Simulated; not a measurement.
# NiS: magnetic states, part 2 of 4

Aim: for NiS, compare magnetic states; the runs are single point and relaxing cell and atoms.

DFT PBEsol+U, scalar-relativistic, plane waves, PAW. The steps go on from the part before.

**3. Single point: no spin**

Input file input.yaml:

```yaml
crystal:
  lattice:
    - [3.425, 0.0, 0.0]
    - [-1.7125, 2.966137008, 0.0]
    - [0.0, 0.0, 5.34]
  atoms:
    - { symbol: Ni, position: [0.0, 0.0, 0.0] }
    - { symbol: Ni, position: [0.0, 0.0, 0.5] }
    - { symbol: S, position: [0.3333333333, 0.6666666667, 0.25] }
    - { symbol: S, position: [0.6666666667, 0.3333333333, 0.75] }
scf:
  occupations: { method: gaussian, width: 0.02 }
output:
  forces: true
  stress: true
hamiltonian:
  hubbard: { sites: [{ species: Ni, l: d, u_eff: 3.0 }] }
  xc: pbesol
kpoints:
  mp_grid: { grid: [16, 16, 10] }
```

The run is started by

```
$ dft run input.yaml --threads 2 --pin off --max-ram 6144MiB --backend cpu --events-out ev --progress --plain --runs-dir out
```

Output (excerpt; [...] marks lines left out):

```text
Warning: RAYON_NUM_THREADS=2 ignored (pool sized by the plan → 2); use --threads N
Ni: projections on atomic orbitals take those of the free atom [Ne] 3s2 3p6 3d8 4s2, of charge +0.00 (hamiltonian.pseudopotentials.projection_atoms); the dataset's partial waves leave at most 1.6e-6 of an orbital's norm unspanned inside its sphere
[...]
Fermi energy:    12.661121 eV
[...]
--- Forces (eV/Å), atoms counted from 1 ---
  atom   1  Ni     0.00000000    -0.00000000    -0.00000000
  atom   2  Ni    -0.00000000     0.00000000     0.00000000
  atom   3  S      0.00000000     0.00000000    -0.00000000
  atom   4  S     -0.00000000    -0.00000000     0.00000000
[...]
--- Stress (GPa, compression-positive) ---
       -7.276635      -0.000000       0.000000
       -0.000000      -7.276635      -0.000000
        0.000000      -0.000000     -11.106024
  P = ⅓ Tr σ = -8.5531 GPa (-85.531 kbar)
Occupation matrices written to <dir>
```

Run time: 17 s. Hardware: 2 threads of Intel Xeon Platinum 8259CL at 2.50GHz (Skylake/Cascade Lake), shared host; peak memory 0.69 GiB.

**4. Single point: moments ++**

input.yaml, as its differences from that of step 3:

```diff
@@ -6,6 +6,8 @@
   atoms:
-    - { symbol: Ni, position: [0.0, 0.0, 0.0] }
-    - { symbol: Ni, position: [0.0, 0.0, 0.5] }
+    - { symbol: Ni, position: [0.0, 0.0, 0.0], spin: 1.5 }
+    - { symbol: Ni, position: [0.0, 0.0, 0.5], spin: 1.5 }
     - { symbol: S, position: [0.3333333333, 0.6666666667, 0.25] }
     - { symbol: S, position: [0.6666666667, 0.3333333333, 0.75] }
+magnetization:
+  spin_polarized: true
 scf:
@@ -15,2 +17,3 @@
   stress: true
+  populations: true
 hamiltonian:
```

The run is started by

```
$ dft run input.yaml --threads 2 --pin off --max-ram 6144MiB --backend cpu --events-out ev --progress --plain --runs-dir out
```

Output:

```text
Warning: RAYON_NUM_THREADS=2 ignored (pool sized by the plan → 2); use --threads N
Ni: projections on atomic orbitals take those of the free atom [Ne] 3s2 3p6 3d8 4s2, of charge +0.00 (hamiltonian.pseudopotentials.projection_atoms); the dataset's partial waves leave at most 1.6e-6 of an orbital's norm unspanned inside its sphere
S: projections on atomic orbitals take those of the free atom [Ne] 3s2 3p4, of charge +0.00 (hamiltonian.pseudopotentials.projection_atoms); the dataset's partial waves leave at most 1.6e-7 of an orbital's norm unspanned inside its sphere
[... 7 set-up lines as earlier in the session ...]
Crystal: 4 atoms, lattice volume = 54.249 Å³
Basis set: ecut = 420 eV, 1085 PW (Γ), exchange–correlation on 48×48×72 points (8 copies of the dense FFT grid, shifted against one another)
Bands: 31, of which v1, the nominal top of the filled ones, is band 24 counted from 1 (23 counted from 0)
Symmetry: 24 space group operations
Space group: P63/mmc (ITA 194), of the structure as read, at distance tolerance 3.8e-5 Å
Magnetic group: BNS 194.263 (UNI 1493), of the structure as read, at distance tolerance 3.8e-5 Å
k-points: 180 of 2560
[... 8 set-up lines as earlier in the session ...]
Starting moments: Σ|m| = 3 μB on 2 of 4 sites
[... 2 set-up lines as earlier in the session ...]
SCF iter   1: F=—  HF=-13378.602708 eV  |F-HF|=—  |Δ(HF+E_count)|=         —  Δρ=1.66e-1 (↑2.37e-2 ↓1.66e-1)  dr2=1.22e1  dr2_m=3.61e0  M=0.960 μB ∫|m|=0.996 μB  β_m=0.30  ethr=3.10e-3  ⟨swp⟩=5.7  Hψ=43998  notcnv=0
preconditioner: auto → Kerker (q_TF=auto, 2.673 Å⁻¹)  [metal: Δε(μ)=0.005 eV  Ē_g=10.002 eV  σ=0.020 eV  W_gap=0.15  n_scr=22 (ndim 8)  ℏωp=28.5 eV  f_vac=0.000  D(μ)=2.74/eV (n_scr^D=22)]
spin=Collinear: Kerker preconditioning applied to the charge; magnetization (m = ρ↑ − ρ↓) channel mixes plain (no charge-response kernel on spin).
SCF iter   2: F=—  HF=-13377.984191 eV  |F-HF|=—  |Δ(HF+E_count)|=   6.19e-1  Δρ=4.95e-2 (↑4.95e-2 ↓3.86e-2)  dr2=3.68e-1  dr2_m=7.40e-1  M=1.507 μB ∫|m|=1.520 μB  β_m=0.30  ethr=3.10e-3  ⟨swp⟩=3.0  Hψ=25202  notcnv=0  defer=786
SCF iter   3: F=—  HF=-13378.095313 eV  |F-HF|=—  |Δ(HF+E_count)|=   1.11e-1  Δρ=4.91e-2 (↑2.81e-2 ↓4.91e-2)  dr2=5.74e-1  dr2_m=6.57e-1  M=1.302 μB ∫|m|=1.315 μB  β_m=0.30  ethr=7.67e-4  ⟨swp⟩=2.4  Hψ=21544  notcnv=0  defer=776
SCF iter   4: F=—  HF=-13378.106704 eV  |F-HF|=—  |Δ(HF+E_count)|=   1.14e-2  Δρ=3.12e-2 (↑3.12e-2 ↓7.06e-3)  dr2=3.83e-1  dr2_m=1.48e-1  M=1.543 μB ∫|m|=1.550 μB  β_m=1.00  ethr=7.67e-4  ⟨swp⟩=2.8  Hψ=18280  notcnv=0  defer=776
SCF iter   5: F=—  HF=-13378.164538 eV  |F-HF|=—  |Δ(HF+E_count)|=   5.78e-2  Δρ=8.72e-3 (↑8.72e-3 ↓2.79e-3)  dr2=5.25e-2  dr2_m=7.49e-3  M=1.468 μB ∫|m|=1.482 μB  β_m=0.30  ethr=7.67e-4  ⟨swp⟩=2.0  Hψ=15754  notcnv=0  defer=769
SCF iter   6: F=—  HF=-13378.212176 eV  |F-HF|=—  |Δ(HF+E_count)|=   4.76e-2  Δρ=7.80e-3 (↑4.64e-3 ↓7.80e-3)  dr2=4.94e-3  dr2_m=1.80e-2  M=1.391 μB ∫|m|=1.403 μB  β_m=0.30  ethr=1.09e-4  ⟨swp⟩=2.2  Hψ=17839  notcnv=0  defer=769
Mixer restart at iter 6: flushing history
spin-set hold released at iteration 6 (site moments contracting): the magnetisation degrees of freedom join the quasi-Newton model from the next iteration; the mixer history was flushed
SCF iter   7: F=—  HF=-13378.241233 eV  |F-HF|=—  |Δ(HF+E_count)|=   2.91e-2  Δρ=5.58e-3 (↑4.92e-3 ↓5.58e-3)  dr2=7.94e-4  dr2_m=1.33e-2  M=1.378 μB ∫|m|=1.388 μB  β_m=0.65  ethr=1.03e-5  ⟨swp⟩=2.3  Hψ=16921  notcnv=0  defer=769
SCF iter   8: F=—  HF=-13378.284998 eV  |F-HF|=—  |Δ(HF+E_count)|=   4.38e-2  Δρ=1.00e-2 (↑2.78e-3 ↓1.00e-2)  dr2=5.68e-2  dr2_m=7.17e-3  M=1.287 μB ∫|m|=1.292 μB  β_m=0.51  ethr=1.65e-6  ⟨swp⟩=2.5  Hψ=22604  notcnv=0  defer=769
SCF iter   9: F=—  HF=-13378.276405 eV  |F-HF|=—  |Δ(HF+E_count)|=   8.59e-3  Δρ=1.79e-3 (↑1.61e-3 ↓1.79e-3)  dr2=1.76e-4  dr2_m=1.37e-3  M=1.299 μB ∫|m|=1.304 μB  β_m=0.76  ethr=1.65e-6  ⟨swp⟩=2.7  Hψ=24545  notcnv=0  defer=752
[... 54 lines left out ...]
SCF 1 converged in 61 iterations: F = -13378.300231 eV  dr2 = 4.02e-10
[... 1 set-up line as earlier in the session ...]
k-points: 264 of 2560
Initial density: read from a saved state, or passed on in memory by an earlier SCF of this step, an earlier step, the calling program or the single point that the run made first
Starting moments: Σ|m| = 3 μB on 2 of 4 sites; this step starts from the density that it was given
Initial wavefunctions: those read from a saved state, or passed on in memory by an earlier step or the calling program
[... 2 lines left out ...]
preconditioner: auto → Kerker (q_TF=auto, 2.673 Å⁻¹)  [metal: Δε(μ)=0.014 eV  Ē_g=9.462 eV  σ=0.020 eV  W_gap=0.35  n_scr=22 (ndim 8)  ℏωp=28.5 eV  f_vac=0.000  D(μ)=1.74/eV (n_scr^D=10)]
spin=Collinear: Kerker preconditioning applied to the charge; magnetization (m = ρ↑ − ρ↓) channel mixes plain (no charge-response kernel on spin).
SCF iter   2: F=—  HF=-13378.679448 eV  |F-HF|=—  |Δ(HF+E_count)|=   3.79e-1  Δρ=1.35e-2 (↑1.30e-2 ↓1.35e-2)  dr2=1.66e-1  dr2_m=2.80e-2  M=0.000 μB ∫|m|=2.136 μB  ethr=5.20e-6  ⟨swp⟩=1.9  Hψ=90973  notcnv=0
preconditioner: auto → Resta (q_TF=auto, 2.673 Å⁻¹)  ε∞=9.4  [insulator: Δε(μ)=0.056 eV  Ē_g=9.817 eV  σ=0.020 eV  W_gap=0.67  n_scr=22 (ndim 8)  ℏωp=28.5 eV  f_vac=0.000  D(μ)=0.30/eV (n_scr^D=0)  ε∞_Penn≈9.4]
spin=Collinear: Resta preconditioning applied to the charge; magnetization (m = ρ↑ − ρ↓) channel mixes plain (no charge-response kernel on spin).
SCF iter   3: F=—  HF=-13378.680521 eV  |F-HF|=—  |Δ(HF+E_count)|=   1.07e-3  Δρ=1.52e-3 (↑1.16e-3 ↓1.52e-3)  dr2=7.49e-4  dr2_m=6.79e-4  M=0.000 μB ∫|m|=2.455 μB  ethr=2.59e-6  ⟨swp⟩=1.5  Hψ=58605  notcnv=0
SCF iter   4: F=—  HF=-13378.680544 eV  |F-HF|=—  |Δ(HF+E_count)|=   2.35e-5  Δρ=1.69e-4 (↑1.69e-4 ↓1.44e-4)  dr2=1.73e-5  dr2_m=7.67e-6  M=-0.000 μB ∫|m|=2.471 μB  ethr=2.08e-6  ⟨swp⟩=1.0  Hψ=36711  notcnv=0
SCF iter   5: F=—  HF=-13378.680545 eV  |F-HF|=—  |Δ(HF+E_count)|=   2.25e-7  Δρ=2.84e-5 (↑2.64e-5 ↓2.84e-5)  dr2=9.44e-7  dr2_m=2.73e-8  M=-0.000 μB ∫|m|=2.472 μB  ethr=6.96e-8  ⟨swp⟩=1.0  Hψ=37477  notcnv=0
SCF iter   6: F=—  HF=-13378.680545 eV  |F-HF|=—  |Δ(HF+E_count)|=   1.11e-7  Δρ=1.05e-5 (↑1.05e-5 ↓8.17e-6)  dr2=8.71e-8  dr2_m=1.61e-8  M=-0.000 μB ∫|m|=2.472 μB  ethr=2.08e-10  ⟨swp⟩=1.8  Hψ=42702  notcnv=0
SCF iter   7: F=-13378.680545 eV  HF=-13378.680545 eV  |F-HF|=1.18e-10  |Δ(HF+E_count)|=   1.14e-8  Δρ=1.41e-6 (↑1.41e-6 ↓8.22e-7)  dr2=3.58e-10  dr2_m=5.81e-10  M=0.000 μB ∫|m|=2.472 μB  ethr=2.08e-10  ⟨swp⟩=1.0  Hψ=34848  notcnv=0
SCF iter   8: F=-13378.680545 eV  HF=-13378.680545 eV  |F-HF|=1.22e-10  |Δ(HF+E_count)|=  2.55e-11  Δρ=1.40e-6 (↑1.40e-6 ↓8.17e-7)  dr2=3.55e-10  dr2_m=5.74e-10  M=0.000 μB ∫|m|=2.472 μB  ethr=1.00e-12  ⟨swp⟩=1.8  Hψ=54696  notcnv=0
SCF 2 converged in 8 iterations: F = -13378.680545 eV  dr2 = 3.55e-10
iter 1 solved again at ethr=1.00e-12 eV; its pass at ethr=3.10e-3 eV (dr2=3.55e-10 eV) is discarded
SCF iter   1: F=—  HF=-13378.680545 eV  |F-HF|=—  |Δ(HF+E_count)|=         —  Δρ=1.40e-6 (↑1.40e-6 ↓8.16e-7)  dr2=3.55e-10  dr2_m=5.73e-10  M=0.000 μB ∫|m|=2.472 μB  β_m=0.30  ethr=1.00e-12  ⟨swp⟩=2.5  Hψ=74466  notcnv=0
preconditioner: auto → Resta (q_TF=auto, 2.673 Å⁻¹)  ε∞=9.4  [insulator: Δε(μ)=0.172 eV  Ē_g=9.862 eV  σ=0.020 eV  W_gap=1.00  n_scr=22 (ndim 8)  ℏωp=28.5 eV  f_vac=0.000  D(μ)=0.00/eV (n_scr^D=0)  ε∞_Penn≈9.4]
spin=Collinear: Resta preconditioning applied to the charge; magnetization (m = ρ↑ − ρ↓) channel mixes plain (no charge-response kernel on spin).
SCF iter   2: F=-13378.680545 eV  HF=-13378.680545 eV  |F-HF|=6.00e-11  |Δ(HF+E_count)|=  6.37e-11  Δρ=1.19e-6 (↑8.12e-7 ↓1.19e-6)  dr2=2.77e-10  dr2_m=4.54e-10  M=0.000 μB ∫|m|=2.472 μB  ethr=1.00e-12  ⟨swp⟩=3.9  Hψ=41723  notcnv=0
SCF 3 converged in 2 iterations: F = -13378.680545 eV  dr2 = 2.77e-10
WARN: the starting moments were not kept: 1 of 2 ended reversed and 1 kept their direction, counting a site from 0.1 of the cell's largest site moment. The largest reversed, site 0 (counted from 0, in the order of the report's site_moments_mub), started with +1.5 μB and closes at -1.1e0 μB in its sphere. The net magnetisation is 0.0e0 μB in size, at most 0.1 of the 3 μB that the starting moments add up to as vectors. The SCF closed on another magnetic arrangement than the starting moments describe; that does not show which of the two is lower. This SCF took its magnetisation from a saved state (the deck's checkpoint.read, a session's seed or a resume), or from the single point or search that the run made first, and not from the starting moments. Where the run's atoms have moved since that state, how it is taken is a key of its own (checkpoint.density_extrapolation: follow_atoms, where typed, takes the whole of its magnetisation to them with its atoms, but for some exceptions; the density_extrapolation keyword of a session's seed is the same key). To be rid of a resumed run's state, run its deck in a fresh run directory. To be rid of the state of a single point that the run made first, give starting moments in the input or, where a deck that gives them still makes one, type scf.lower_state_search: off. To try another start, run it without that state.
SCF converged after 2 iterations
Magnetization: 0.0000 μB (24.0000 up, 24.0000 down)
Absolute magnetization: 2.4735 μB (∫|ρ↑−ρ↓|, with the PAW one-centre terms)
Spin contamination: 1.3021 ħ² per cell (⟨S²⟩ above its minimum at these occupations)
Per-site moments (μB) at R_I (Å): [(-1.0621508594588585, 0.9841763609148467), (1.0621520092391064, 0.9841763609148467), (-4.5567793902177267e-7, 0.9841763609148467), (-4.5567793909041235e-7, 0.9841763609148467)]
Free energy (F): -13378.680545 eV
Harris-Foulkes:  -13378.680545 eV  (|F-HF|=6.00e-11)
Internal energy: -13378.680545 eV  (E = F + TS)
E sigma→0 (E₀):  -13378.680545 eV
Fermi energy:    12.822670 eV
--- Per-component energies (eV) ---
  E_band       = -722.562824
  E_kinetic    = 778.986186
  E_local      = -8972.732382  (includes V_loc(G=0)·N_el)
  E_nonlocal   = 1344.580697
  E_hartree    = 3806.507893
  E_xc         = -360.024197
  E_vxc        = -391.943068  (∫ρ·V_xc dr)
  E_hubbard    = 2.051961  (on-site DFT+U / exact-exchange correction)
  E_vhub       = -21.978308  (the Hubbard potential's part of the band-sum identity)
  E_paw        = -4367.543049  (= ΣΔE_a)
  E_vpaw       = -1072.494058  (= ΣTr[D̂ρ^β])
  E_aug_tail   = 0.000896  (compensation charges beyond the density's cutoff)
  E_ewald      = -5611.027025
  E_core_change = 0.518476  (= ΣΔE_core)
  E_smearing   = -0.000000  (= −TS)
  E_closure    = -0.000000  (closes the sum)
  Σ components = -13378.680545   (vs F -13378.680545, Δ=0.00e0)
--- Forces (eV/Å), atoms counted from 1 ---
  atom   1  Ni     0.00000000     0.00000000     0.00000000
  atom   2  Ni    -0.00000000    -0.00000000     0.00000000
  atom   3  S      0.00000000     0.00000000     0.00000115
  atom   4  S     -0.00000000    -0.00000000    -0.00000115
  max |Σ_I F_I| component: 1.85e-17 eV/Å
--- Stress (GPa, compression-positive) ---
       -0.135137      -0.000000      -0.000000
       -0.000000      -0.135137      -0.000000
       -0.000000      -0.000000      -2.109090
  P = ⅓ Tr σ = -0.7931 GPa (-7.931 kbar)
--- Band table (eV; the first three rows and the last of 528) ---
  k-point 0 ↑: bands = ["-90.9488", "-89.6072", "-51.5310", "-51.4783", "-51.4783", "-50.2102", "-50.1791", "-50.1791", "-2.7432", "-0.4170", "5.0215", "7.2565", "7.2565", "8.2136", "8.8202", "8.8202", "9.4813", "9.4813", "10.6968", "10.6968", "11.0986", "11.4874", "11.4874", "12.1338", "14.3868", "14.3868", "16.5108", "17.1669", "19.5964", "19.5964", "22.9274"]
  k-point 1 ↑: bands = ["-90.9488", "-89.6072", "-51.5310", "-51.4783", "-51.4783", "-50.2102", "-50.1791", "-50.1791", "-2.7041", "-0.5112", "5.1682", "7.2725", "7.2725", "8.2228", "8.8307", "8.8307", "9.4466", "9.4466", "10.5685", "10.5685", "11.0392", "11.6574", "11.6574", "11.9345", "14.3614", "14.3614", "16.5994", "17.3522", "19.6089", "19.6089", "22.6196"]
  k-point 2 ↑: bands = ["-90.9487", "-89.6071", "-51.5309", "-51.4783", "-51.4783", "-50.2104", "-50.1791", "-50.1791", "-2.5880", "-0.7620", "5.5729", "7.3165", "7.3165", "8.2335", "8.8598", "8.8598", "9.3500", "9.3500", "10.3509", "10.3509", "10.8744", "11.4502", "11.9940", "11.9940", "14.2873", "14.2873", "16.8507", "17.7879", "19.6555", "19.6555", "21.8456"]
  k-point 263 ↓: bands = ["-90.9484", "-89.6068", "-51.5302", "-51.4809", "-51.4805", "-50.2105", "-50.1820", "-50.1815", "-0.3583", "-0.3398", "6.1382", "6.1717", "6.7430", "6.7634", "7.7990", "7.8017", "9.2713", "9.3509", "9.3857", "9.9743", "10.3990", "10.4868", "10.9767", "10.9926", "14.2383", "14.3469", "18.1863", "18.2290", "18.9876", "19.0652", "21.7510"]
Occupation matrices written to <dir>
--- Löwdin populations: 4 sites ---
  site symbol       q [e]    m [muB]
     0     Ni     17.2993    -1.0156
     1     Ni     17.2993     1.0156
     2      S      6.5057    -0.0000
     3      S      6.5057    -0.0000
  spilling = 0.008125 (of n_electrons = 48.000000)
```

Run time: 4.2 min. Hardware: 2 threads of Intel Xeon Platinum 8259CL at 2.50GHz (Skylake/Cascade Lake), shared host; peak memory 2.6 GiB.

Per atom:

| atom | moment in the atom's sphere (μB) | Löwdin electrons |
| --- | --- | --- |
| Ni1 | -1.06 | 17.30 |
| Ni2 | 1.06 | 17.30 |
| S3 | 0.00 | 6.51 |
| S4 | 0.00 | 6.51 |

The Löwdin counts miss 0.39 of the 48 electrons, which the atomic orbitals do not span, so they are no charges.

(Part 2 of 4 ends here.)
